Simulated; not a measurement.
# EuInSe3: a trial structure relaxed, part 2 of 3

The task: take a trial cell of EuInSe3 to zero force and stress.

DFT PBE, scalar-relativistic, plane waves, PAW.

### Step 4. Full relaxation

The end of the coarse run is made exact in the group found at a tolerance of 0.06 Å and reduced to its primitive cell.

input.yaml reads:

```yaml
crystal:
  lattice:
    - [5.2746700732, 0.0, 0.0]
    - [0.0, 5.2746700732, 0.0]
    - [0.0, 0.0, 5.2746700732]
  atoms:
    - { symbol: Eu, position: [0.5, 0.5, 0.5], spin: 7.52 }
    - { symbol: In, position: [0.0, 0.0, 0.0] }
    - { symbol: Se, position: [0.5, 0.0, 0.0] }
    - { symbol: Se, position: [0.0, 0.5, 0.0] }
    - { symbol: Se, position: [0.0, 0.0, 0.5] }
basis:
  ecutwfc: 420
kpoints:
  mp_grid: { grid: [8, 8, 8] }
hamiltonian:
  xc: pbe
scf:
  occupations: { method: gaussian, width: 0.1 }
output:
  forces: true
  stress: true
  eigenvalues: true
  populations: true
  write_density: true
  write_potential: true
  elf: true
  volumetric_format: npy
magnetization:
  spin_polarized: true
relax:
  adjacent_minimum: "off"
  f_tol: 0.01
  max_steps: 80
  cell: { stress_tol: 0.05 }
```

Started as:

```sh
$ dft run input.yaml --threads 1 --pin off --max-ram 2048MiB --backend cpu --events-out ev --progress --plain --runs-dir out
```

The log of the run:

```text
Warning: where an SCF of this run starts from atoms to list the orders of its open shells, Eu (site 0, from 0) starts with 6.32 μB on its 4f shell and 0.68 μB on its 5d shell, in the place of the 7.52 μB that the deck gives it: its open shells can hold no more by Hund's first rule. To start from spheres of the given moment, type scf.initial_density.shell_occupations: []
Warning: RAYON_NUM_THREADS=1 ignored (pool sized by the plan → 1); use --threads N
Eu: projections on atomic orbitals take those of the free atom [Kr 4d10] 4f7 5s2 5p6 5d0 6s2, of charge +0.00 (hamiltonian.pseudopotentials.projection_atoms); the dataset's partial waves leave at most 1.0e-3 of an orbital's norm unspanned inside its sphere
Engine: dft, x86_64-unknown-linux-gnu
Pseudopotentials: kind: paw
Pseudopotential: Eu, paw, valence charge 17, recommended cutoff 420 eV (normal), Eu.paw
Pseudopotential: In, paw, valence charge 13, recommended cutoff 420 eV (normal), In.paw
Pseudopotential: Se, paw, valence charge 16, recommended cutoff 420 eV (normal), Se.paw
Functional definition: PBE
  parameter kappa = 0.804
  parameter beta = 0.06672455060314922
  exchange = pbe_x(kappa = kappa, mu = beta*pi^2/3)
  correlation = pbe_c(beta = beta)
Crystal: 5 atoms, lattice volume = 146.753 Å³
Basis set: ecut = 420 eV, 2897 PW (Γ), exchange–correlation on 72×72×72 points (8 copies of the dense FFT grid, shifted against one another)
Bands: 52, of which v1, the nominal top of the filled ones, is band 39 counted from 1 (38 counted from 0)
Symmetry: 48 space group operations
Space group: Pm-3m (ITA 221), of the structure as read, at distance tolerance 5.3e-5 Å
Magnetic group: BNS 221.92 (UNI 1594), of the structure as read, at distance tolerance 5.3e-5 Å
k-points: 35 of 512
Non-local potential: Eu, projectors of the file, l = 0: 3, l = 1: 2, l = 2: 2, l = 3: 3
Non-local potential: In, projectors of the file, l = 0: 2, l = 1: 2, l = 2: 2, l = 3: 2
Non-local potential: Se, projectors of the file, l = 0: 2, l = 1: 2, l = 2: 3, l = 3: 1
PAW form: soft (Blöchl's): semilocal exchange-correlation on the pseudo side does not see the compensation charge
PAW one-centre angular grid: Eu, 590 points (default); XC on 64 Gauss nodes
PAW one-centre angular grid: In, 590 points (default); XC on 64 Gauss nodes
PAW one-centre angular grid: Se, 590 points (default); XC on 64 Gauss nodes
Initial density: superposition of atomic densities (chi_scale 0.1, normalization cell, long waves kept (reshape's long-wave potential 0.02 eV rms))
Starting moments: Σ|m| = 7.52 μB on 1 of 5 sites
Initial wavefunctions: pseudopotential atomic-orbital guess
Functional: x = pbe(κ = 0.804, μ = 0.2195149727645171), c = pbe(β = 0.06672455060314922)
SCF iter   1: F=—  HF=-30774.988310 eV  |F-HF|=—  |Δ(HF+E_count)|=         —  Δρ=2.14e-2 (↑2.14e-2 ↓1.94e-2)  dr2=3.77e0  dr2_m=2.01e-1  M=6.322 μB ∫|m|=6.598 μB  β_m=0.30  ethr=3.10e-3  ⟨swp⟩=6.5  Hψ=13836  notcnv=0  defer=5
Mixer restart at iter 1: flushing history
preconditioner: auto → Kerker (q_TF=auto, 2.456 Å⁻¹)  [metal: Δε(μ)=0.005 eV  Ē_g=12.559 eV  σ=0.100 eV  W_gap=0.03  n_scr=32 (ndim 8)  ℏωp=20.8 eV  f_vac=0.000  D(μ)=13.73/eV (n_scr^D=170)]
spin=Collinear: Kerker preconditioning applied to the charge; magnetization (m = ρ↑ − ρ↓) channel mixes plain (no charge-response kernel on spin).
SCF iter   2: F=—  HF=-30774.706871 eV  |F-HF|=—  |Δ(HF+E_count)|=   2.81e-1  Δρ=1.71e-2 (↑1.71e-2 ↓1.46e-2)  dr2=2.53e0  dr2_m=1.28e-1  M=6.348 μB ∫|m|=6.651 μB  β_m=0.59  ethr=3.10e-3  ⟨swp⟩=1.5  Hψ=4488  notcnv=0  defer=26
SCF iter   3: F=—  HF=-30774.353991 eV  |F-HF|=—  |Δ(HF+E_count)|=   3.53e-1  Δρ=7.15e-3 (↑7.15e-3 ↓3.73e-3)  dr2=2.26e-1  dr2_m=1.50e-2  M=6.506 μB ∫|m|=6.879 μB  β_m=0.79  ethr=3.10e-3  ⟨swp⟩=3.0  Hψ=5378  notcnv=0  defer=283
SCF iter   4: F=—  HF=-30774.565451 eV  |F-HF|=—  |Δ(HF+E_count)|=   2.11e-1  Δρ=7.89e-3 (↑7.89e-3 ↓1.92e-3)  dr2=1.37e-1  dr2_m=1.70e-2  M=6.647 μB ∫|m|=7.023 μB  β_m=0.90  ethr=2.89e-4  ⟨swp⟩=2.7  Hψ=8026  notcnv=0  defer=252
SCF iter   5: F=—  HF=-30774.710547 eV  |F-HF|=—  |Δ(HF+E_count)|=   1.45e-1  Δρ=1.73e-3 (↑1.73e-3 ↓1.36e-3)  dr2=1.52e-2  dr2_m=2.97e-4  M=6.716 μB ∫|m|=7.086 μB  β_m=0.88  ethr=1.76e-4  ⟨swp⟩=3.2  Hψ=6528  notcnv=0  defer=270
SCF iter   6: F=—  HF=-30774.703406 eV  |F-HF|=—  |Δ(HF+E_count)|=   7.14e-3  Δρ=3.26e-3 (↑3.26e-3 ↓6.01e-4)  dr2=2.50e-2  dr2_m=3.29e-3  M=6.729 μB ∫|m|=7.103 μB  β_m=0.77  ethr=1.95e-5  ⟨swp⟩=2.4  Hψ=6046  notcnv=0  defer=277
SCF iter   7: F=—  HF=-30774.705434 eV  |F-HF|=—  |Δ(HF+E_count)|=   2.03e-3  Δρ=1.33e-3 (↑1.33e-3 ↓4.42e-4)  dr2=6.44e-3  dr2_m=5.16e-4  M=6.729 μB ∫|m|=7.104 μB  β_m=0.80  ethr=1.95e-5  ⟨swp⟩=2.0  Hψ=5669  notcnv=0  defer=277
SCF iter   8: F=—  HF=-30774.705786 eV  |F-HF|=—  |Δ(HF+E_count)|=   3.52e-4  Δρ=3.09e-4 (↑3.09e-4 ↓1.99e-4)  dr2=6.33e-4  dr2_m=2.13e-5  M=6.728 μB ∫|m|=7.102 μB  β_m=0.90  ethr=8.26e-6  ⟨swp⟩=2.0  Hψ=5928  notcnv=0  defer=277
SCF iter   9: F=—  HF=-30774.705916 eV  |F-HF|=—  |Δ(HF+E_count)|=   1.29e-4  Δρ=1.26e-4 (↑1.26e-4 ↓7.46e-5)  dr2=8.54e-5  dr2_m=3.42e-6  M=6.727 μB ∫|m|=7.099 μB  β_m=0.86  ethr=8.12e-7  ⟨swp⟩=2.0  Hψ=5318  notcnv=0  defer=280
SCF iter  10: F=—  HF=-30774.718251 eV  |F-HF|=—  |Δ(HF+E_count)|=   1.23e-2  Δρ=9.12e-5 (↑9.12e-5 ↓2.00e-5)  dr2=1.67e-5  dr2_m=2.73e-6  M=6.727 μB ∫|m|=7.098 μB  β_m=0.93  ethr=1.10e-7  ⟨swp⟩=2.0  Hψ=5314  notcnv=0  defer=280
SCF iter  11: F=—  HF=-30774.718264 eV  |F-HF|=—  |Δ(HF+E_count)|=   1.32e-5  Δρ=1.63e-5 (↑1.63e-5 ↓7.13e-6)  dr2=1.37e-6  dr2_m=6.66e-8  M=6.727 μB ∫|m|=7.097 μB  β_m=0.96  ethr=2.14e-8  ⟨swp⟩=2.0  Hψ=5273  notcnv=0  defer=280
SCF iter  12: F=—  HF=-30774.718264 eV  |F-HF|=—  |Δ(HF+E_count)|=   4.76e-7  Δρ=3.16e-6 (↑2.95e-6 ↓3.16e-6)  dr2=1.09e-7  dr2_m=4.86e-10  M=6.727 μB ∫|m|=7.097 μB  β_m=0.93  ethr=1.76e-9  ⟨swp⟩=2.0  Hψ=5322  notcnv=0  defer=280
SCF iter  13: F=—  HF=-30774.718264 eV  |F-HF|=—  |Δ(HF+E_count)|=   1.61e-8  Δρ=3.59e-6 (↑3.59e-6 ↓1.40e-6)  dr2=3.30e-8  dr2_m=3.51e-9  M=6.727 μB ∫|m|=7.097 μB  β_m=0.96  ethr=1.39e-10  ⟨swp⟩=2.0  Hψ=6226  notcnv=0  defer=280
SCF iter  14: F=-30774.718264 eV  HF=-30774.718264 eV  |F-HF|=1.22e-9  |Δ(HF+E_count)|=   3.29e-8  Δρ=1.15e-6 (↑1.15e-6 ↓3.92e-7)  dr2=2.53e-9  dr2_m=4.77e-10  M=6.727 μB ∫|m|=7.097 μB  ethr=4.23e-11  ⟨swp⟩=13.5  Hψ=24378  notcnv=0
SCF 1 converged in 14 iterations: F = -30774.718264 eV  dr2 = 2.53e-9
relax step   1: F+E_penalty+E_count = -30774.71826426 eV  Δ(F+E_penalty+E_count) = +0.000e0 eV  max|allowed force component| = 7.593e-29 eV/Å  Δτ_max = 0.0000 Å  P = +0.226 GPa  Ω = 146.753 Å³  (14 SCF iters, dr2 threshold 1.00e-7 eV, accepted)
[... 17 lines left out ...]
relax step   2: F+E_penalty+E_count = -30774.71854490 eV  Δ(F+E_penalty+E_count) = -2.806e-4 eV  max|allowed force component| = 8.567e-30 eV/Å  Δτ_max = 0.0000 Å  P = -0.023 GPa  Ω = 147.551 Å³  energy of the carried Pulay correction = -2.243e-4 eV  (9 SCF iters, dr2 threshold 1.28e-7 eV, accepted)
[... 14 lines left out ...]
relax step   3: F+E_penalty+E_count = -30774.71877387 eV  Δ(F+E_penalty+E_count) = -2.290e-4 eV  max|allowed force component| = 5.650e-30 eV/Å  Δτ_max = 0.0000 Å  P = -0.023 GPa  Ω = 147.551 Å³  stress off target by 2.27e-2 GPa  SCF on the basis re-selected at this cell (its energy is not comparable with the rows above)  (9 SCF iters)
basis re-selected at this cell: Δ(F+E_penalty+E_count) = -2.290e-4 eV, ΔP = -0.000 GPa vs the last step (what re-selecting the basis moved, of the pressure what is left beyond the Pulay correction that the steps carried, after the strain that the cell walked since its last selection, with what the two solves' SCF thresholds leave and, on support functions, any second-order correction that the steps lacked; it is no measure of the basis error at this ecutwfc). This SCF's stress stands 2.27e-2 GPa from its target on what of the cell is left free (relax.cell.stress_tol is 5.00e-2 GPa) and its largest allowed force component is 5.65e-30 eV/Å (relax.f_tol is 1.00e-2 eV/Å): within both
SCF converged after 9 iterations
Magnetization: 6.7272 μB (42.3636 up, 35.6364 down)
Absolute magnetization: 7.0936 μB (∫|ρ↑−ρ↓|, with the PAW one-centre terms)
Spin contamination: 0.1719 ħ² per cell (⟨S²⟩ above its minimum at these occupations)
Per-site moments (μB) at R_I (Å): [(6.849822449081151, 1.5413102205509015), (0.0008657427496087086, 1.0898709088636758), (-0.043535950929930275, 1.0898709088636758), (-0.04353595092993059, 1.0898709088636758), (-0.04353595092993108, 1.0898709088636758)]
Free energy (F): -30774.718774 eV
Harris-Foulkes:  -30774.718774 eV  (|F-HF|=3.64e-12)
Internal energy: -30774.696264 eV  (E = F + TS)
E sigma→0 (E₀):  -30774.707519 eV
Entropy (-TS):   -0.022510 eV (-4.502 meV/atom)
Fermi energy:    7.660014 eV
--- Per-component energies (eV) ---
  E_band       = -1247.858135
  E_kinetic    = 944.894728
  E_local      = -11005.772260  (includes V_loc(G=0)·N_el)
  E_nonlocal   = -941.253336
  E_hartree    = 5110.591683
  E_xc         = -702.907464
  E_vxc        = -593.786042  (∫ρ·V_xc dr)
  E_paw        = -16280.213857  (= ΣΔE_a)
  E_vpaw       = 126.877174  (= ΣTr[D̂ρ^β])
  E_aug_tail   = -0.001778  (compensation charges beyond the density's cutoff)
  E_ewald      = -7900.033980
  E_smearing   = -0.022510  (= −TS)
  E_closure    = -0.000000  (closes the sum)
  Σ components = -30774.718774   (vs F -30774.718774, Δ=0.00e0)
--- Forces (eV/Å), atoms counted from 1 ---
  atom   1  Eu     0.00000000     0.00000000     0.00000000
  atom   2  In     0.00000000    -0.00000000     0.00000000
  atom   3  Se     0.00000000    -0.00000000    -0.00000000
  atom   4  Se    -0.00000000     0.00000000    -0.00000000
  atom   5  Se     0.00000000    -0.00000000     0.00000000
  max |Σ_I F_I| component: 8.56e-30 eV/Å
--- Stress (GPa, compression-positive) ---
       -0.022694      -0.000000       0.000000
       -0.000000      -0.022694       0.000000
        0.000000       0.000000      -0.022694
  P = ⅓ Tr σ = -0.0227 GPa (-0.227 kbar)
--- Band table (eV; the first three rows and the last of 70) ---
  k-point 0 ↑: bands = ["-39.0272", "-39.0267", "-39.0267", "-38.9994", "-38.9994", "-38.9994", "-38.9982", "-38.9982", "-38.9982", "-38.9382", "-38.9382", "-38.9382", "-38.9371", "-38.9371", "-38.9366", "-33.9007", "-12.5795", "-12.5795", "-12.5795", "-6.8813", "-6.8813", "-6.4182", "-6.4182", "-6.4182", "-5.3446", "-3.1741", "-3.1741", "3.6169", "3.6169", "3.6169", "6.1484", "6.7763", "6.7763", "6.7763", "7.2123", "7.2123", "7.2123", "7.3592", "7.4430", "7.4430", "7.4430", "7.5834", "7.5834", "7.5834", "9.3169", "9.8533", "9.8533", "10.3987", "10.3987", "10.3987", "15.0571", "15.0571"]
[... 3 lines left out ...]
--- Relaxed structure (2 steps of the walk, 2 accepted, 1 SCFs on fresh bases) ---
  F+E_penalty+E_count = -30774.71877387 eV   max|allowed force component| = 5.650e-30 eV/Å   (the final SCF, on the basis selected at the relaxed cell)
  cell:  # Å, volume = 147.5514 Å³
    - [5.284222588429943, 8.024708101613483e-35, -9.62964972193618e-35]
    - [8.024708101613483e-35, 5.284222588429943, 0.0]
    - [-9.62964972193618e-35, 0.0, 5.284222588429943]
  atoms:
    - { symbol: Eu, position: [0.5, 0.5, 0.5] }
    - { symbol: In, position: [3.04273366494944e-37, -1.0459396973263703e-37, 2.8525628108901005e-38] }
    - { symbol: Se, position: [0.5, -3.898502508216463e-37, 1.7115376865340546e-37] }
    - { symbol: Se, position: [-4.56410049742415e-37, 0.5, 7.606834162373598e-38] }
    - { symbol: Se, position: [-1.5974351740984558e-36, -5.800211048809868e-37, 0.5] }
--- Löwdin populations: 5 sites ---
  site symbol       q [e]    m [muB]
     0     Eu     16.1873     6.9184
     1     In     12.6776     0.0055
     2     Se     16.3224    -0.0691
     3     Se     16.3224    -0.0691
     4     Se     16.3224    -0.0691
  spilling = 0.002153 (of n_electrons = 78.000000)
```

It took 82 s on 1 thread of Intel Xeon 6975P-C (Granite Rapids), shared host; peak memory 0.78 GiB.

Step by step:

| step | energy from step 1 (eV/cell) | largest force component (eV/Å) | pressure (GPa) | volume (Å³) |
| --- | --- | --- | --- | --- |
| 1 | 0.0000 | 0.0000 | 0.23 | 146.75 |
| 2 | -0.0003 | 0.0000 | -0.02 | 147.55 |
| 3 | -0.0005 | 0.0000 | -0.02 | 147.55 |

Step 1 is the start. Step 3 repeats the geometry before it on a plane-wave basis chosen anew for that cell, so its energy need not be comparable with the rows above.

|  | before | after | change |
| --- | --- | --- | --- |
| a (Å) | 5.275 | 5.284 | +0.2 % |
| b (Å) | 5.275 | 5.284 | +0.2 % |
| c (Å) | 5.275 | 5.284 | +0.2 % |
| volume (Å³/atom) | 29.35 | 29.51 | +0.5 % |
| shortest distance (Å) | 2.637 | 2.642 | +0.2 % |
| space group (0.01 Å) | Pm-3m | Pm-3m | same |

Forces and stress were held to the start's 48 operations: a distortion of lower symmetry was not tested.

Site by site:

| atom | moment in the atom's sphere (μB) | Löwdin electrons |
| --- | --- | --- |
| Eu1 | 6.85 | 16.19 |
| In2 | 0.00 | 12.68 |
| Se3 | -0.04 | 16.32 |
| Se4 | -0.04 | 16.32 |
| Se5 | -0.04 | 16.32 |

The Löwdin counts miss 0.17 of the 78 electrons, which the atomic orbitals do not span, so they are no charges.

Density in a lattice plane of the grid's cell (edges 5.28 and 5.28 Å, at 1.000 of the third edge), which holds In and Se.

Ten even steps from '0' (0.02 e/Å³) to '9' (41.44 e/Å³):
```
211000000013531000000011
100000000001110000000000
000000000000000000000000
000000000000000000000000
000000000000000000000000
000000000000000000000000
000000000000000000000000
100000000000000000000000
531000000000000000000013
962000000000000000000026
531000000000000000000013
100000000000000000000000
000000000000000000000000
000000000000000000000000
000000000000000000000000
000000000000000000000000
000000000000000000000000
100000000001110000000000
211000000013531000000011
321000000026962000000012
```
Columns run along the first of these edges and rows up along the second, over one cell in 24 and 20 even steps from the bottom left corner. Atoms in the plane (fractional): In at (0.00, 0.00), Se at (0.50, 0.00), Se at (1.00, 0.50).

ELF in the same plane.

Values, 12 rows by 12 columns:
```
0.04 0.15 0.22 0.40 0.75 0.70 0.51 0.70 0.75 0.40 0.22 0.15
0.23 0.22 0.17 0.25 0.63 0.78 0.81 0.78 0.63 0.25 0.17 0.22
0.43 0.40 0.25 0.12 0.26 0.62 0.73 0.62 0.26 0.12 0.25 0.40
0.77 0.75 0.63 0.26 0.08 0.18 0.32 0.18 0.08 0.26 0.63 0.75
0.48 0.70 0.78 0.62 0.18 0.06 0.06 0.06 0.18 0.62 0.78 0.70
0.11 0.51 0.81 0.73 0.32 0.06 0.02 0.06 0.32 0.73 0.81 0.51
0.48 0.70 0.78 0.62 0.18 0.06 0.06 0.06 0.18 0.62 0.78 0.70
0.77 0.75 0.63 0.26 0.08 0.18 0.32 0.18 0.08 0.26 0.63 0.75
0.43 0.40 0.25 0.12 0.26 0.62 0.73 0.62 0.26 0.12 0.25 0.40
0.23 0.22 0.17 0.25 0.63 0.78 0.81 0.78 0.63 0.25 0.17 0.22
0.04 0.15 0.22 0.40 0.75 0.70 0.51 0.70 0.75 0.40 0.22 0.15
0.00 0.04 0.23 0.43 0.77 0.48 0.11 0.48 0.77 0.43 0.23 0.04
```
Columns run along the first of these edges and rows up along the second, over one cell in 12 and 12 even steps from the bottom left corner. Atoms in the plane (fractional): In at (0.00, 0.00), Se at (0.50, 0.00), Se at (1.00, 0.50).

Both are smooth fields of the valence electrons: close to the nuclei they are not physical.

Spin density (up less down) in a lattice plane of the grid's cell (edges 5.28 and 5.28 Å, at 1.000 of the third edge), which holds In and Se.

Ten even steps from ' ' (-0.01 e/Å³) to '@' (0.02 e/Å³):
```
------======------::::==++==::::------======----
----========------::..      ..::------========--
==========--------::..      ..::--------========
========----------::::......::::----------======
==----------------------::----------------------
------------------------------------------------
----::::::------------------------------::::::--
--::......::------==============------::......::
**==..    ::------==============------::    ..==
@@**::    ..::----==============----::..    ::**
**==..    ::------==============------::    ..==
--::......::------==============------::......::
----::::::------------------------------::::::--
------------------------------------------------
==----------------------::----------------------
========----------::::......::::----------======
==========--------::..      ..::--------========
----========------::..      ..::------========--
------======------::::==++==::::------======----
--------======------==##@@##==------======------
```
Columns run along the first of these edges and rows up along the second, over one cell in 24 and 20 even steps from the bottom left corner. Atoms in the plane (fractional): In at (0.00, 0.00), Se at (0.50, 0.00), Se at (1.00, 0.50).

The highest ELF values outside the cores: 0.82 in the shell around Se, 0.8 Å from Se.

(Continued in part 3 of 3.)
